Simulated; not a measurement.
# CH₇InN₂O: single points with varied inputs, part 2 of 2

Gaussian basis; the settings change from run to run. The steps go on from the part before.

### 6 PBE-QIDH/def2-TZVPD

Options: relativity set to scalar, high accuracy.

File in.yaml:

```yaml
crystal:
  periodic: [false, false, false]
  atoms:
    - {symbol: C, position_ang: [-1.823631, 0.718162, 1.001834]}
    - {symbol: O, position_ang: [-1.369905, -0.337870, 0.204322]}
    - {symbol: In, position_ang: [0.522455, -0.453312, -0.401181]}
    - {symbol: N, position_ang: [1.768395, 0.963249, 0.319414]}
    - {symbol: N, position_ang: [0.971972, -2.170677, -1.348994]}
    - {symbol: H, position_ang: [-1.271049, 0.811986, 1.948439]}
    - {symbol: H, position_ang: [-1.771951, 1.692829, 0.492490]}
    - {symbol: H, position_ang: [-2.875789, 0.544478, 1.256544]}
    - {symbol: H, position_ang: [2.613807, 1.137791, -0.204973]}
    - {symbol: H, position_ang: [1.331497, 1.849353, 0.531899]}
    - {symbol: H, position_ang: [1.726161, -2.131835, -2.019740]}
    - {symbol: H, position_ang: [0.178047, -2.624145, -1.780053]}
basis:
  gaussian: {orbitals: def2-TZVPD}
hamiltonian: {xc: {name: PBE-QIDH}, pseudopotentials: {relativity: scalar}}
accuracy: high
output: {forces: true}
```

Launch:

```console
dft run in.yaml --threads 4 --pin off --events-out ev --progress --plain --max-ram 10444MiB
```

The log of the run:

```text
Functional definition: PBE-QIDH
  name "PBE-QIDH"
  cite "Brémond, Sancho-García, Pérez-Jiménez & Adamo, J. Chem. Phys. 141, 031101 (2014) doi:10.1063/1.4890314"
  cite "Perdew, Burke & Ernzerhof, Phys. Rev. Lett. 77, 3865 (1996) doi:10.1103/PhysRevLett.77.3865"
  parameter a = 3^(-1/3)
  parameter c = 1/3
  exchange = (1 - a)*pbe_x + a*exact_x
  correlation = (1 - c)*pbe_c + c*(mp2_os + mp2_ss)
4740 factors; integrals over basis functions are off by at most 2.9e-8 eV
mean field evaluation 1: about -11323.6026 eV, gradient 7.2e1 eV
mean field evaluation 2: about -11323.6653 eV, gradient 7.2e1 eV
mean field evaluation 4: about -11333.2425 eV, gradient 5.6e0 eV
mean field evaluation 8: about -11333.3049 eV, gradient 7.2e-1 eV
mean field evaluation 16: about -11333.3058 eV, gradient 2.8e-4 eV
mean field -11333.30579924 eV, -416.4913061315 hartree, gradient 5.4e-8 eV, S^2 0.000000; 0 other end points of the search recorded, 0 dependent functions left out
8 core orbitals not correlated: weight in the atoms' cores, before any rotation towards them, 1.000 or more for the frozen orbitals, at most 0.000 for the correlated occupied ones
reference -11333.30580130 eV, -416.4913062071 hartree; 20, 20 occupied and 242, 242 virtual orbitals, 4740 factors
second order -34.61596088 eV of doubles, -0.00000000 eV of singles
the calculation of the forces begins
Total energy: -11344.84445492 eV, -416.9153439067 hartree
Relativity: scalar
Atom 0 at    -1.823631     0.718162     1.001834 Å, force    -0.080064     0.118413     0.088633 eV/Å
Atom 1 at    -1.369905    -0.337870     0.204322 Å, force     0.232418     0.051693    -0.044771 eV/Å
Atom 2 at     0.522455    -0.453312    -0.401181 Å, force    -0.095660    -0.028118     0.112891 eV/Å
Atom 3 at     1.768395     0.963249     0.319414 Å, force    -0.098825    -0.051687    -0.136719 eV/Å
Atom 4 at     0.971972    -2.170677    -1.348994 Å, force    -0.047065     0.163551    -0.026652 eV/Å
Atom 5 at    -1.271049     0.811986     1.948439 Å, force    -0.068029    -0.035085    -0.157012 eV/Å
Atom 6 at    -1.771951     1.692829     0.492490 Å, force     0.005792    -0.169556     0.060904 eV/Å
Atom 7 at    -2.875789     0.544478     1.256544 Å, force     0.170613     0.016932    -0.046292 eV/Å
Atom 8 at     2.613807     1.137791    -0.204973 Å, force    -0.099280     0.003740     0.071266 eV/Å
Atom 9 at     1.331497     1.849353     0.531899 Å, force     0.072342    -0.093875    -0.029192 eV/Å
Atom 10 at     1.726161    -2.131835    -2.019740 Å, force    -0.100885    -0.025156     0.070562 eV/Å
Atom 11 at     0.178047    -2.624145    -1.780053 Å, force     0.108642     0.049147     0.036382 eV/Å
Dipole moment:     0.277064     0.306149    -0.370838 e Å
```

Run time: 82 s. Hardware: 4 threads of Arm Neoverse V1, shared host; peak memory 2.4 GiB.

Largest force 0.242 eV/Å, dipole 2.67 D.

### 7 PBEsol/def2-mTZVPP

Options: a grid of angular degree 11.

Changes to in.yaml since step 6:

```diff
@@ -16,5 +16,4 @@
 basis:
-  gaussian: {orbitals: def2-TZVPD}
-hamiltonian: {xc: {name: PBE-QIDH}, pseudopotentials: {relativity: scalar}}
-accuracy: high
+  gaussian: {orbitals: def2-mTZVPP, final_grid: {core_spheres: 5, valence_spheres: 4, degree: 11}}
+hamiltonian: {xc: {name: PBEsol}}
 output: {forces: true}
```

Launched as before.

The log of the run:

```text
Functional definition: PBEsol
  name "PBEsol"
  cite "Perdew et al., Phys. Rev. Lett. 100, 136406 (2008) doi:10.1103/PhysRevLett.100.136406"
  cite "Perdew, Burke & Ernzerhof, Phys. Rev. Lett. 77, 3865 (1996) doi:10.1103/PhysRevLett.77.3865"
  parent pbesol
  exchange = pbesol_x
  correlation = pbesol_c
1413 factors; their error is unknown
mean field evaluation 1: about -11291.3254 eV, gradient 1.2e2 eV
mean field evaluation 2: about -11163.0203 eV, gradient 2.4e2 eV
mean field evaluation 4: about -11315.0131 eV, gradient 4.2e1 eV
mean field evaluation 8: about -11318.2243 eV, gradient 6.5e-1 eV
mean field evaluation 16: about -11318.2163 eV, gradient 2.3e-3 eV
mean field -11318.21625160 eV, -415.9367754839 hartree, gradient 5.0e-5 eV, S^2 0.000000; 0 other end points of the search recorded, 0 dependent functions left out
the calculation of the forces begins
reference -11318.21631722 eV, -415.9367778952 hartree; 28, 28 occupied and 134, 134 virtual orbitals, 1413 factors
Total energy: -11318.21631722 eV, -415.9367778952 hartree
Atom 0 at    -1.823631     0.718162     1.001834 Å, force     0.171896     0.000363    -0.110649 eV/Å
Atom 1 at    -1.369905    -0.337870     0.204322 Å, force    -0.272372    -0.490168    -0.178246 eV/Å
Atom 2 at     0.522455    -0.453312    -0.401181 Å, force     0.106722     0.202275    -0.199572 eV/Å
Atom 3 at     1.768395     0.963249     0.319414 Å, force     0.058189    -0.261959     0.462420 eV/Å
Atom 4 at     0.971972    -2.170677    -1.348994 Å, force     0.176729    -0.067129     0.485192 eV/Å
Atom 5 at    -1.271049     0.811986     1.948439 Å, force     0.163839     0.066931     0.411673 eV/Å
Atom 6 at    -1.771951     1.692829     0.492490 Å, force    -0.009837     0.383537    -0.164382 eV/Å
Atom 7 at    -2.875789     0.544478     1.256544 Å, force    -0.398893    -0.040403     0.153717 eV/Å
Atom 8 at     2.613807     1.137791    -0.204973 Å, force     0.377116     0.033353    -0.260978 eV/Å
Atom 9 at     1.331497     1.849353     0.531899 Å, force    -0.221237     0.384478    -0.018169 eV/Å
Atom 10 at     1.726161    -2.131835    -2.019740 Å, force     0.248538     0.077042    -0.299611 eV/Å
Atom 11 at     0.178047    -2.624145    -1.780053 Å, force    -0.400689    -0.288319    -0.281396 eV/Å
Dipole moment:     0.268264     0.286948    -0.332104 e Å
```

Run time: 1.1 s. Hardware: 4 threads of Arm Neoverse V1, shared host.

Largest force 0.588 eV/Å, dipole 2.47 D.

### 8 CAM-B3LYP/def2-SVPD

Options: a point charge of 2.00 e beside it, D3(BJ) with three-body dispersion, relativity set to none.

Changes to in.yaml since step 7:

```diff
@@ -16,4 +16,4 @@
 basis:
-  gaussian: {orbitals: def2-mTZVPP, final_grid: {core_spheres: 5, valence_spheres: 4, degree: 11}}
-hamiltonian: {xc: {name: PBEsol}}
+  gaussian: {orbitals: def2-SVPD, point_charges: [{charge: 2.00, position_ang: [6.711, -0.098, -0.680]}]}
+hamiltonian: {xc: {name: CAM-B3LYP}, dispersion: d3bjatm, pseudopotentials: {relativity: none}}
 output: {forces: true}
```

Launched as before.

The log of the run:

```text
Functional definition: CAM-B3LYP
  name "CAM-B3LYP"
  cite "Yanai, Tew & Handy, Chem. Phys. Lett. 393, 51 (2004) doi:10.1016/j.cplett.2004.06.011"
  cite "Iikura, Tsuneda, Yanai & Hirao, J. Chem. Phys. 115, 3540 (2001) doi:10.1063/1.1383587"
  cite "Becke, Phys. Rev. A 38, 3098 (1988) doi:10.1103/PhysRevA.38.3098"
  cite "Lee, Yang & Parr, Phys. Rev. B 37, 785 (1988) doi:10.1103/PhysRevB.37.785"
  cite "Vosko, Wilk & Nusair, Can. J. Phys. 58, 1200 (1980) doi:10.1139/p80-159"
  parameter alpha = 0.19
  parameter beta = 0.46
  parameter omega = 0.33/bohr
  parameter ac = 0.81
  # Exact exchange under (alpha + beta erf(omega r))/r, Becke's under what is left of 1/r.
  exchange = (1 - alpha - beta)*b88_x + beta*b88_x_sr(omega) + alpha*exact_x + beta*exact_x_lr(omega)
  correlation = (1 - ac)*vwn5_c + ac*lyp_c
1536 factors; their error is unknown
638 factors; integrals over basis functions are off by at most 1.1e-5 eV
mean field evaluation 1: about -11330.6542 eV, gradient 8.3e1 eV
mean field evaluation 2: about -11316.0859 eV, gradient 1.2e2 eV
mean field evaluation 4: about -11344.6338 eV, gradient 7.0e0 eV
mean field evaluation 8: about -11344.7296 eV, gradient 5.5e-2 eV
mean field evaluation 16: about -11344.7569 eV, gradient 7.8e-5 eV
mean field -11344.75687982 eV, -416.9121255811 hartree, gradient 2.9e-5 eV, S^2 0.000000; 0 other end points of the search recorded, 0 dependent functions left out
the calculation of the forces begins
reference -11344.75703388 eV, -416.9121312425 hartree; 28, 28 occupied and 143, 143 virtual orbitals, 1536 factors
Total energy: -11344.93755606 eV, -416.9187653103 hartree
Atom 0 at    -1.823631     0.718162     1.001834 Å, force    -0.207434     0.234045     0.179052 eV/Å
Atom 1 at    -1.369905    -0.337870     0.204322 Å, force     0.385913    -0.120984    -0.207489 eV/Å
Atom 2 at     0.522455    -0.453312    -0.401181 Å, force    -1.200189    -0.382193     0.166616 eV/Å
Atom 3 at     1.768395     0.963249     0.319414 Å, force     0.683458    -0.048702     0.004470 eV/Å
Atom 4 at     0.971972    -2.170677    -1.348994 Å, force     0.511992     0.187581    -0.005876 eV/Å
Atom 5 at    -1.271049     0.811986     1.948439 Å, force     0.084438    -0.047379     0.135687 eV/Å
Atom 6 at    -1.771951     1.692829     0.492490 Å, force    -0.004793     0.091167    -0.114891 eV/Å
Atom 7 at    -2.875789     0.544478     1.256544 Å, force    -0.090690    -0.042131     0.005859 eV/Å
Atom 8 at     2.613807     1.137791    -0.204973 Å, force     0.072796     0.268934    -0.146831 eV/Å
Atom 9 at     1.331497     1.849353     0.531899 Å, force    -0.047977     0.240979     0.153261 eV/Å
Atom 10 at     1.726161    -2.131835    -2.019740 Å, force     0.056788    -0.166668    -0.225393 eV/Å
Atom 11 at     0.178047    -2.624145    -1.780053 Å, force    -0.195855    -0.193420    -0.044340 eV/Å
Dipole moment:    -0.208345     0.304868    -0.336190 e Å
```

It took 3.9 s on 4 threads of Arm Neoverse V1, shared host.

Largest force 1.271 eV/Å, dipole 2.40 D.

### 9 The runs in one table

```csv
level,charge,multiplicity,geometry,functions,energy (eV),time
B97/def2-TZVP,0,1,relaxed,216,-11353.519,8 s
wPBEh/def2-SVP,0,1,scaled,117,-11343.248,1.5 s
LC-wPBE/def2-TZVPD,0,1,"shaken, point charge",270,-11347.772,4.1 s
CAM-B3LYP/def2-TZVPD,0,1,scaled,270,-11351.454,31 s
PBE-QIDH/def2-TZVPD,0,1,relaxed,270,-11344.844,82 s
PBEsol/def2-mTZVPP,0,1,relaxed,162,-11318.216,1.1 s
CAM-B3LYP/def2-SVPD,0,1,"relaxed, point charge",171,-11344.938,3.9 s
```

### 10 Results

The summary covers parts 1 to 2.

| quantity | value |
| --- | --- |
| runs | 7 |
| quickest | PBEsol/def2-mTZVPP, 1.1 s |
| slowest | PBE-QIDH/def2-TZVPD, 82 s |
| spread of total energies, same state and geometry | 35.3 eV |
| dipole, same state and geometry | 2.47 to 2.72 D |

**Reading.** PBE-QIDH/def2-TZVPD took 78 times as long as PBEsol/def2-mTZVPP. The jobs differ in tasks and options as well as level. The totals spread over 35 eV; they can't be compared across methods or bases. Some of these runs are scalar-relativistic and others not, which shifts the totals of all-electron atoms past neon by eV; core potentials, where a basis has them, take the core out of the total altogether. At the PBE0-D4/def2-TZVP geometry and in the same state, runs without warnings or point charges leave forces up to 0.59 eV/Å (PBEsol/def2-mTZVPP), against 1.9 eV/Å where the atoms were moved. At that geometry and state the dipole changes by 10 % between the lowest and highest value.
